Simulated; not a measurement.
**Co3W: lattice vibrations and screening**

Aim: for Co3W, relax the cell, tighten the relaxation for response calculations and compute the phonons at Γ and, if it has a gap, its response to an electric field.

Computed with an electronic-structure code (DFT LDA, scalar-relativistic, plane waves, PAW, unless a step's input says otherwise).

## (1) The structure to begin with

The structure is hexagonal, space group P6_3/mmc (No. 194). The conventional cell has a = 5.120 Å, b = 5.120 Å, c = 4.120 Å, α = 90.00°, β = 90.00°, γ = 120.00°. Around Co (site symmetry mm2) lie 4 W at 2.53 to 2.56 Å and 8 Co at 2.54 to 2.57 Å. W (site symmetry -6m2) has 12 Co at 2.53 to 2.56 Å in its first shell of neighbours.

Structure file:

```xyz
8
Lattice="5.1200 0.0000 0.0000 -2.5600 4.4341 0.0000 0.0000 0.0000 4.1200" Properties=species:S:1:pos:R:3 pbc="T T T"
Co    2.5600    2.9531    1.0300
Co   -1.2774    3.6936    3.0900
Co    1.2826    0.7405    1.0300
Co    0.0000    1.4810    3.0900
Co    3.8374    0.7405    1.0300
Co    1.2774    3.6936    3.0900
W     0.0000    2.9560    1.0300
W     2.5600    1.4780    3.0900
```

Source of the structure: the Crystallography Open Database.

## (2) Probe: one point at the start

Contents of input.yaml:

```yaml
crystal:
  lattice:
    - [5.1199999708, 0.0, 0.0]
    - [-2.5599999854, 4.4340500421, 0.0]
    - [0.0, 0.0, 4.12]
  atoms:
    - { symbol: Co, position: [0.833, 0.666, 0.25], spin: 3.0 }
    - { symbol: Co, position: [0.167, 0.833, 0.75], spin: 3.0 }
    - { symbol: Co, position: [0.334, 0.167, 0.25], spin: 3.0 }
    - { symbol: Co, position: [0.167, 0.334, 0.75], spin: 3.0 }
    - { symbol: Co, position: [0.833, 0.167, 0.25], spin: 3.0 }
    - { symbol: Co, position: [0.666, 0.833, 0.75], spin: 3.0 }
    - { symbol: W, position: [0.3333333333, 0.6666666667, 0.25] }
    - { symbol: W, position: [0.6666666667, 0.3333333333, 0.75] }
basis:
  ecutwfc: 420
kpoints:
  mp_grid: { grid: [6, 6, 4] }
hamiltonian:
  xc: lda
scf:
  occupations: { method: gaussian, width: 0.1 }
  lower_state_search: "off"
output:
  forces: true
  stress: true
  eigenvalues: true
  populations: true
magnetization:
  spin_polarized: true
```

Run with:

```
> dft run input.yaml --threads 4 --pin off --max-ram 12288MiB --backend cpu --events-out ev --progress --plain --runs-dir out
```

The log of the run (excerpt; [...] marks lines left out):

```text
[...]
SCF converged after 15 iterations
Magnetization: 1.4868 μB (65.7434 up, 64.2566 down)
Absolute magnetization: 2.1922 μB (∫|ρ↑−ρ↓|, with the PAW one-centre terms)
Spin contamination: 0.0306 ħ² per cell (⟨S²⟩ above its minimum at these occupations)
[...]
Free energy (F): -50637.332477 eV
[...]
E sigma→0 (E₀):  -50637.316557 eV
Entropy (-TS):   -0.031841 eV (-3.980 meV/atom)
Fermi energy:    20.247729 eV
[...]
--- Forces (eV/Å), atoms counted from 1 ---
  atom   1  Co     0.00000000     0.65882028     0.00000000
  atom   2  Co    -0.57055510     0.32941014     0.00000000
  atom   3  Co    -0.57055510    -0.32941014    -0.00000000
[...]
  atom   7  W     -0.00000000    -0.00000000     0.00000000
  atom   8  W      0.00000000     0.00000000    -0.00000000
[...]
--- Stress (GPa, compression-positive) ---
      -18.840724       0.000000       0.000000
       -0.000000     -18.840724       0.000000
        0.000000       0.000000     -20.969209
  P = ⅓ Tr σ = -19.5502 GPa (-195.502 kbar)
--- Band table (eV; the first three rows and the last of 42) ---
[...]
--- Löwdin populations: 8 sites ---
  site symbol       q [e]    m [muB]
     0     Co     16.7776     0.3071
     1     Co     16.7776     0.3071
     2     Co     16.7776     0.3071
     3     Co     16.7776     0.3071
     4     Co     16.7776     0.3071
     5     Co     16.7776     0.3071
     6      W     13.9394    -0.1482
     7      W     13.9394    -0.1482
  spilling = 0.011194 (of n_electrons = 130.000000)
```

Run time: 7.5 s. Hardware: 4 threads of Oxide Virtual Turin-like (Zen 5), shared host; peak memory 0.7 GiB.

Site by site:

| atom | moment in the atom's sphere (μB) | Löwdin electrons |
| --- | --- | --- |
| Co1 | 0.30 | 16.78 |
| Co2 | 0.30 | 16.78 |
| Co3 | 0.30 | 16.78 |
| Co4 | 0.30 | 16.78 |
| Co5 | 0.30 | 16.78 |
| Co6 | 0.30 | 16.78 |
| W7 | -0.09 | 13.94 |
| W8 | -0.09 | 13.94 |

The Löwdin counts miss 1.45 of the 130 electrons, which the atomic orbitals do not span, so they are no charges.

Read-out: pressure -19.6 GPa, largest force 0.66 eV/Å, gap on this mesh none (metal). With stress or forces this large, a rough relaxation on a coarse mesh goes ahead of the careful one.

## (3) A loose first relaxation

Contents of input.yaml:

```yaml
crystal:
  lattice:
    - [5.1199999708, 0.0, 0.0]
    - [-2.5599999854, 4.4340500421, 0.0]
    - [0.0, 0.0, 4.12]
  atoms:
    - { symbol: Co, position: [0.833, 0.666, 0.25], spin: 0.33 }
    - { symbol: Co, position: [0.167, 0.833, 0.75], spin: 0.33 }
    - { symbol: Co, position: [0.334, 0.167, 0.25], spin: 0.33 }
    - { symbol: Co, position: [0.167, 0.334, 0.75], spin: 0.33 }
    - { symbol: Co, position: [0.833, 0.167, 0.25], spin: 0.33 }
    - { symbol: Co, position: [0.666, 0.833, 0.75], spin: 0.33 }
    - { symbol: W, position: [0.3333333333, 0.6666666667, 0.25] }
    - { symbol: W, position: [0.6666666667, 0.3333333333, 0.75] }
basis:
  ecutwfc: 420
kpoints:
  mp_grid: { grid: [6, 6, 6] }
hamiltonian:
  xc: lda
scf:
  occupations: { method: gaussian, width: 0.1 }
output:
  forces: true
  stress: true
  eigenvalues: true
  populations: true
magnetization:
  spin_polarized: true
relax:
  adjacent_minimum: "off"
  f_tol: 0.05
  max_steps: 80
  cell: { stress_tol: 0.5 }
```

Run with:

```
> dft run input.yaml --threads 4 --pin off --max-ram 12288MiB --backend cpu --events-out ev --progress --plain --runs-dir out
```

The log of the run:

```text
Warning: RAYON_NUM_THREADS=4 ignored (pool sized by the plan → 4); use --threads N
Engine: dft, x86_64-unknown-linux-gnu
Pseudopotentials: kind: paw
Pseudopotential: Co, paw, valence charge 17, recommended cutoff 420 eV (normal), Co.paw
Pseudopotential: W, paw, valence charge 14, recommended cutoff 420 eV (normal), W.paw
Functional definition: SPW92
  exchange = slater_x
  correlation = pw_c
Crystal: 8 atoms, lattice volume = 93.534 Å³
Basis set: ecut = 420 eV, 1843 PW (Γ)
Bands: 80, of which v1, the nominal top of the filled ones, is band 65 counted from 1 (64 counted from 0)
Symmetry: 24 space group operations
Space group: P63/mmc (ITA 194), of the structure as read, at distance tolerance 4.5e-5 Å
Magnetic group: BNS 194.263 (UNI 1493), of the structure as read, at distance tolerance 4.5e-5 Å
k-points: 28 of 216
Non-local potential: Co, projectors of the file, l = 0: 3, l = 1: 2, l = 2: 3, l = 3: 1
Non-local potential: W, projectors of the file, l = 0: 3, l = 1: 2, l = 2: 2, l = 3: 1
PAW form: soft (Blöchl's): semilocal exchange-correlation on the pseudo side does not see the compensation charge
PAW frozen core: Co, regenerated for the run's functional, and the local potential with it (the file was generated under x = pbe(κ = 0.804, μ = 0.2195149727645171), c = pbe(β = 0.06672455060314922))
PAW frozen core: W, regenerated for the run's functional, and the local potential with it (the file was generated under x = pbe(κ = 0.804, μ = 0.2195149727645171), c = pbe(β = 0.06672455060314922))
PAW one-centre angular grid: Co, 590 points (default); XC on 64 Gauss nodes
PAW one-centre angular grid: W, 590 points (default); XC on 64 Gauss nodes
Initial density: superposition of atomic densities (chi_scale 0.1, normalization cell)
Starting moments: Σ|m| = 1.98 μB on 6 of 8 sites
Initial wavefunctions: pseudopotential atomic-orbital guess
Functional: x = slater, c = lda
SCF iter   1: F=—  HF=-50635.609108 eV  |F-HF|=—  |Δ(HF+E_count)|=         —  Δρ=7.24e-2 (↑7.24e-2 ↓7.10e-2)  dr2=1.06e1  dr2_m=2.13e-2  M=1.390 μB ∫|m|=1.881 μB  β_m=0.30  ethr=3.10e-3  ⟨swp⟩=5.2  Hψ=13196  notcnv=0  defer=22
Mixer restart at iter 1: flushing history
preconditioner: auto → Kerker (q_TF=auto, 2.882 Å⁻¹)  [metal: Δε(μ)=0.014 eV  Ē_g=5.316 eV  σ=0.100 eV  W_gap=0.08  n_scr=32 (ndim 8)  ℏωp=31.2 eV  f_vac=0.000  D(μ)=6.70/eV (n_scr^D=70)]
spin=Collinear: Kerker preconditioning applied to the charge; magnetization (m = ρ↑ − ρ↓) channel mixes plain (no charge-response kernel on spin).
SCF iter   2: F=—  HF=-50631.250374 eV  |F-HF|=—  |Δ(HF+E_count)|=    4.36e0  Δρ=2.36e-2 (↑2.24e-2 ↓2.36e-2)  dr2=2.29e0  dr2_m=1.34e-2  M=1.452 μB ∫|m|=1.985 μB  β_m=0.32  ethr=3.10e-3  ⟨swp⟩=2.0  Hψ=7316  notcnv=0  defer=327
SCF iter   3: F=—  HF=-50633.480184 eV  |F-HF|=—  |Δ(HF+E_count)|=    2.23e0  Δρ=1.98e-2 (↑1.98e-2 ↓1.90e-2)  dr2=2.00e0  dr2_m=7.75e-3  M=1.443 μB ∫|m|=2.017 μB  β_m=0.66  ethr=1.76e-3  ⟨swp⟩=2.0  Hψ=5102  notcnv=0  defer=327
SCF iter   4: F=—  HF=-50637.305467 eV  |F-HF|=—  |Δ(HF+E_count)|=    3.83e0  Δρ=1.94e-2 (↑1.94e-2 ↓1.68e-2)  dr2=1.29e0  dr2_m=1.62e-3  M=1.456 μB ∫|m|=2.092 μB  β_m=0.75  ethr=1.54e-3  ⟨swp⟩=3.0  Hψ=7739  notcnv=0  defer=327
SCF iter   5: F=—  HF=-50637.318139 eV  |F-HF|=—  |Δ(HF+E_count)|=   1.27e-2  Δρ=5.74e-3 (↑4.55e-3 ↓5.74e-3)  dr2=4.28e-2  dr2_m=3.78e-4  M=1.458 μB ∫|m|=2.119 μB  β_m=0.88  ethr=9.91e-4  ⟨swp⟩=2.2  Hψ=6559  notcnv=0  defer=323
SCF iter   6: F=—  HF=-50637.326908 eV  |F-HF|=—  |Δ(HF+E_count)|=         —  Δρ=3.70e-3 (↑7.72e-4 ↓3.70e-3)  dr2=8.95e-3  dr2_m=2.88e-3  M=1.527 μB ∫|m|=2.233 μB  β_m=0.88  ethr=3.29e-5  ⟨swp⟩=2.0  Hψ=6821  notcnv=0  defer=323
Mixer restart at iter 6: flushing history
SCF iter   7: F=—  HF=-50637.329603 eV  |F-HF|=—  |Δ(HF+E_count)|=   2.69e-3  Δρ=3.57e-3 (↑3.57e-3 ↓1.12e-3)  dr2=1.09e-2  dr2_m=1.42e-3  M=1.559 μB ∫|m|=2.287 μB  β_m=0.76  ethr=6.88e-6  ⟨swp⟩=2.0  Hψ=8629  notcnv=0  defer=323
SCF iter   8: F=—  HF=-50637.327593 eV  |F-HF|=—  |Δ(HF+E_count)|=   2.01e-3  Δρ=1.52e-3 (↑6.27e-4 ↓1.52e-3)  dr2=2.76e-3  dr2_m=1.81e-4  M=1.548 μB ∫|m|=2.275 μB  β_m=0.72  ethr=6.88e-6  ⟨swp⟩=2.0  Hψ=7831  notcnv=0  defer=323
SCF iter   9: F=—  HF=-50637.327248 eV  |F-HF|=—  |Δ(HF+E_count)|=   3.45e-4  Δρ=5.48e-4 (↑2.61e-4 ↓5.48e-4)  dr2=4.30e-5  dr2_m=1.34e-4  M=1.561 μB ∫|m|=2.298 μB  β_m=0.86  ethr=2.12e-6  ⟨swp⟩=2.0  Hψ=5793  notcnv=0  defer=323
SCF iter  10: F=—  HF=-50637.327236 eV  |F-HF|=—  |Δ(HF+E_count)|=   1.17e-5  Δρ=1.77e-4 (↑1.77e-4 ↓1.27e-4)  dr2=3.33e-6  dr2_m=1.90e-5  M=1.568 μB ∫|m|=2.313 μB  β_m=0.81  ethr=3.30e-8  ⟨swp⟩=2.0  Hψ=7750  notcnv=0  defer=323
SCF iter  11: F=—  HF=-50637.327235 eV  |F-HF|=—  |Δ(HF+E_count)|=   1.12e-6  Δρ=7.22e-5 (↑1.19e-5 ↓7.22e-5)  dr2=3.95e-6  dr2_m=1.28e-6  M=1.570 μB ∫|m|=2.317 μB  β_m=0.91  ethr=2.56e-9  ⟨swp⟩=2.1  Hψ=7609  notcnv=0  defer=323
SCF iter  12: F=—  HF=-50637.327235 eV  |F-HF|=—  |Δ(HF+E_count)|=   3.99e-7  Δρ=1.77e-5 (↑1.09e-5 ↓1.77e-5)  dr2=4.11e-8  dr2_m=1.73e-7  M=1.570 μB ∫|m|=2.319 μB  β_m=0.95  ethr=2.56e-9  ⟨swp⟩=2.0  Hψ=5908  notcnv=0  defer=323
SCF iter  13: F=—  HF=-50637.327235 eV  |F-HF|=—  |Δ(HF+E_count)|=   1.20e-8  Δρ=4.53e-6 (↑1.27e-6 ↓4.53e-6)  dr2=1.87e-8  dr2_m=3.14e-9  M=1.571 μB ∫|m|=2.319 μB  β_m=0.98  ethr=3.16e-11  ⟨swp⟩=2.0  Hψ=8113  notcnv=0  defer=323
SCF iter  14: F=-50637.327235 eV  HF=-50637.327235 eV  |F-HF|=1.16e-10  |Δ(HF+E_count)|=  5.89e-10  Δρ=3.50e-7 (↑3.50e-7 ↓2.19e-7)  dr2=2.16e-10  dr2_m=1.27e-11  M=1.571 μB ∫|m|=2.319 μB  ethr=1.44e-11  ⟨swp⟩=8.7  Hψ=15574  notcnv=0
SCF 1 converged in 14 iterations: F = -50637.327235 eV  dr2 = 2.16e-10
relax step   1: F+E_penalty+E_count = -50637.32723508 eV  Δ(F+E_penalty+E_count) = +0.000e0 eV  max|allowed force component| = 6.622e-1 eV/Å  Δτ_max = 0.0000 Å  P = -19.514 GPa  Ω = 93.534 Å³  (14 SCF iters, dr2 threshold 1.00e-7 eV, accepted)
[... 22 lines left out ...]
relax step   2: F+E_penalty+E_count = -50637.83123203 eV  Δ(F+E_penalty+E_count) = -5.040e-1 eV  max|allowed force component| = 5.794e-1 eV/Å  Δτ_max = 0.0192 Å  P = -1.417 GPa  Ω = 87.404 Å³  energy of the carried Pulay correction = +8.698e-3 eV  (13 SCF iters, dr2 threshold 8.00e-7 eV, accepted)
[... 16 lines left out ...]
relax step   3: F+E_penalty+E_count = -50637.88492273 eV  Δ(F+E_penalty+E_count) = -5.369e-2 eV  max|allowed force component| = 4.195e-2 eV/Å  Δτ_max = 0.0280 Å  P = +1.225 GPa  Ω = 86.560 Å³  energy of the carried Pulay correction = +9.943e-3 eV  (11 SCF iters, dr2 threshold 8.00e-7 eV, accepted)
[... 18 lines left out ...]
relax step   4: F+E_penalty+E_count = -50637.88611987 eV  Δ(F+E_penalty+E_count) = -1.197e-3 eV  max|allowed force component| = 5.819e-3 eV/Å  Δτ_max = 0.0016 Å  P = -0.018 GPa  Ω = 86.878 Å³  energy of the carried Pulay correction = +9.473e-3 eV  (13 SCF iters, dr2 threshold 8.00e-7 eV, accepted)
[... 16 lines left out ...]
relax step   5: F+E_penalty+E_count = -50637.88029110 eV  Δ(F+E_penalty+E_count) = +5.829e-3 eV  max|allowed force component| = 6.182e-3 eV/Å  Δτ_max = 0.0000 Å  P = -0.164 GPa  Ω = 86.878 Å³  stress off target by 2.44e-1 GPa  SCF on the basis re-selected at this cell (its energy is not comparable with the rows above)  (12 SCF iters)
basis re-selected at this cell: Δ(F+E_penalty+E_count) = +5.829e-3 eV, ΔP = -0.146 GPa vs the last step (what re-selecting the basis moved, of the pressure what is left beyond the Pulay correction that the steps carried, after the strain that the cell walked since its last selection, with what the two solves' SCF thresholds leave and, on support functions, any second-order correction that the steps lacked; it is no measure of the basis error at this ecutwfc). The dense FFT grid was sized anew with the basis: this SCF ran on 36×36×27 points, the steps before it on 36×36×30, so part of this shift can come from that change (see relax.cell in the input reference). This SCF's stress stands 2.44e-1 GPa from its target on what of the cell is left free (relax.cell.stress_tol is 5.00e-1 GPa) and its largest allowed force component is 6.18e-3 eV/Å (relax.f_tol is 5.00e-2 eV/Å): within both
SCF converged after 12 iterations
Magnetization: 0.6717 μB (65.3358 up, 64.6642 down)
Absolute magnetization: 0.9381 μB (∫|ρ↑−ρ↓|, with the PAW one-centre terms)
Spin contamination: 0.0086 ħ² per cell (⟨S²⟩ above its minimum at these occupations)
Per-site moments (μB) at R_I (Å): [(0.13342536610610542, 1.0002545604152007), (0.13342536610610564, 1.000254560415201), (0.13342536610610542, 1.0002545604152007), (0.13342536610610461, 1.000254560415201), (0.13342536610610511, 1.0002545604152009), (0.13342536610610575, 1.000254560415201), (-0.03538400264281314, 1.0295106330001036), (-0.03538400264281353, 1.0295106330001036)]
Free energy (F): -50637.880291 eV
Harris-Foulkes:  -50637.880291 eV  (|F-HF|=6.48e-10)
Internal energy: -50637.837281 eV  (E = F + TS)
E sigma→0 (E₀):  -50637.858786 eV
Entropy (-TS):   -0.043010 eV (-5.376 meV/atom)
Fermi energy:    22.174872 eV
--- Per-component energies (eV) ---
  E_band       = -1280.166751
  E_kinetic    = 3659.859555
  E_local      = -17996.148422  (includes V_loc(G=0)·N_el)
  E_nonlocal   = 2759.859486
  E_hartree    = 7607.981395
  E_xc         = -1488.696530
  E_vxc        = -1722.512284  (∫ρ·V_xc dr)
  E_paw        = -25333.184734  (= ΣΔE_a)
  E_vpaw       = -3197.184435  (= ΣTr[D̂ρ^β])
  E_aug_tail   = 0.000043  (compensation charges beyond the density's cutoff)
  E_ewald      = -19850.583882
  E_core_change = 3.075810  (= ΣΔE_core)
  E_smearing   = -0.043010  (= −TS)
  E_closure    = 0.000000  (closes the sum)
  Σ components = -50637.880291   (vs F -50637.880291, Δ=0.00e0)
--- Forces (eV/Å), atoms counted from 1 ---
  atom   1  Co    -0.00000000     0.00618166    -0.00000000
  atom   2  Co    -0.00535347     0.00309083    -0.00000000
  atom   3  Co    -0.00535347    -0.00309083    -0.00000000
  atom   4  Co    -0.00000000    -0.00618166     0.00000000
  atom   5  Co     0.00535347    -0.00309083     0.00000000
  atom   6  Co     0.00535347     0.00309083     0.00000000
  atom   7  W      0.00000000    -0.00000000    -0.00000000
  atom   8  W     -0.00000000     0.00000000     0.00000000
  max |Σ_I F_I| component: 3.50e-17 eV/Å
--- Stress (GPa, compression-positive) ---
       -0.244072      -0.000000       0.000000
       -0.000000      -0.244072      -0.000000
        0.000000      -0.000000      -0.005244
  P = ⅓ Tr σ = -0.1645 GPa (-1.645 kbar)
--- Band table (eV; the first three rows and the last of 56) ---
  k-point 0 ↑: bands = ["-72.2202", "-72.1784", "-72.1784", "-72.1708", "-72.1543", "-72.1543", "-51.9194", "-51.9139", "-36.0536", "-36.0077", "-35.9777", "-35.9777", "-35.9521", "-35.9521", "-35.9469", "-35.9469", "-35.9447", "-35.8955", "-35.8159", "-35.8159", "-35.8007", "-35.7720", "-35.7502", "-35.7502", "-35.7448", "-35.7448", "-16.2383", "-16.2383", "-16.1807", "-16.1807", "-16.1801", "-16.1249", "12.4444", "16.3186", "16.8378", "16.8378", "16.8591", "16.8591", "17.1359", "17.1359", "17.3385", "17.4791", "18.1426", "19.5306", "19.7584", "20.0344", "20.0344", "20.1162", "20.1162", "20.1321", "20.1321", "20.1849", "20.1849", "20.3008", "20.5868", "20.6172", "20.6172", "20.6254", "20.6254", "21.0550", "21.0573", "21.0573", "22.1808", "22.3416", "22.3586", "22.5378", "23.4479", "23.4479", "23.6219", "23.6219", "23.7689", "23.7689", "24.4741", "24.4741", "26.2962", "26.2962", "26.9714", "27.6589", "28.0289", "28.0289"]
[... 3 lines left out ...]
--- Relaxed structure (4 steps of the walk, 4 accepted, 1 SCFs on fresh bases) ---
  F+E_penalty+E_count = -50637.88029110 eV   max|allowed force component| = 6.182e-3 eV/Å   (the final SCF, on the basis selected at the relaxed cell)
  cell:  # Å, volume = 86.8782 Å³
    - [5.004696628355315, 9.268509601171387e-33, -2.8964092503660584e-34]
    - [-2.5023483141776577, 4.33419441839003, -4.133768289874226e-18]
    - [-1.7480282489573871e-34, -3.840986274985308e-18, 4.005203986626778]
  atoms:
    - { symbol: Co, position: [0.8384944036592974, 0.6769888073185948, 0.25] }
    - { symbol: Co, position: [0.16150559634070255, 0.8384944036592972, 0.75] }
    - { symbol: Co, position: [0.3230111926814052, 0.16150559634070263, 0.25] }
    - { symbol: Co, position: [0.16150559634070263, 0.32301119268140527, 0.75] }
    - { symbol: Co, position: [0.8384944036592972, 0.16150559634070263, 0.25] }
    - { symbol: Co, position: [0.6769888073185946, 0.8384944036592972, 0.75] }
    - { symbol: W, position: [0.33333333333333326, 0.6666666666666667, 0.25] }
    - { symbol: W, position: [0.6666666666666666, 0.3333333333333333, 0.75] }
--- Löwdin populations: 8 sites ---
  site symbol       q [e]    m [muB]
     0     Co     16.7804     0.1345
     1     Co     16.7804     0.1345
     2     Co     16.7804     0.1345
     3     Co     16.7804     0.1345
     4     Co     16.7804     0.1345
     5     Co     16.7804     0.1345
     6      W     13.9508    -0.0564
     7      W     13.9508    -0.0564
  spilling = 0.010894 (of n_electrons = 130.000000)
```

It took 35 s on 4 threads of Oxide Virtual Turin-like (Zen 5), shared host; peak memory 0.77 GiB.

The steps of the relaxation:

```
step  E - E(step 1) (eV/cell)  largest force component (eV/Å)  pressure (GPa)  volume (Å³)
   1                   0.0000                          0.6622          -19.51        93.53
   2                  -0.5040                          0.5794           -1.42        87.40
   3                  -0.5577                          0.0420            1.22        86.56
   4                  -0.5589                          0.0058           -0.02        86.88
   5                  -0.5531                          0.0062           -0.16        86.88
```

Step 1 is the start. Step 5 repeats the geometry before it on a plane-wave basis chosen anew for that cell, so its energy need not be comparable with the rows above.

|  | before | after | change |
| --- | --- | --- | --- |
| a (Å) | 5.120 | 5.005 | -2.3 % |
| b (Å) | 5.120 | 5.005 | -2.3 % |
| c (Å) | 4.120 | 4.005 | -2.8 % |
| volume (Å³/atom) | 11.69 | 10.86 | -7.1 % |
| shortest distance (Å) | 2.534 | 2.425 | -4.3 % |
| space group (0.01 Å) | P6_3/mmc | P6_3/mmc | same |

Forces and stress were held to the start's 24 operations: a distortion of lower symmetry was not tested.

By site:

| atom | moment in the atom's sphere (μB) | Löwdin electrons |
| --- | --- | --- |
| Co1 | 0.13 | 16.78 |
| Co2 | 0.13 | 16.78 |
| Co3 | 0.13 | 16.78 |
| Co4 | 0.13 | 16.78 |
| Co5 | 0.13 | 16.78 |
| Co6 | 0.13 | 16.78 |
| W7 | -0.04 | 13.95 |
| W8 | -0.04 | 13.95 |

The Löwdin counts miss 1.42 of the 130 electrons, which the atomic orbitals do not span, so they are no charges.

(Continued in part 2 of 4.)
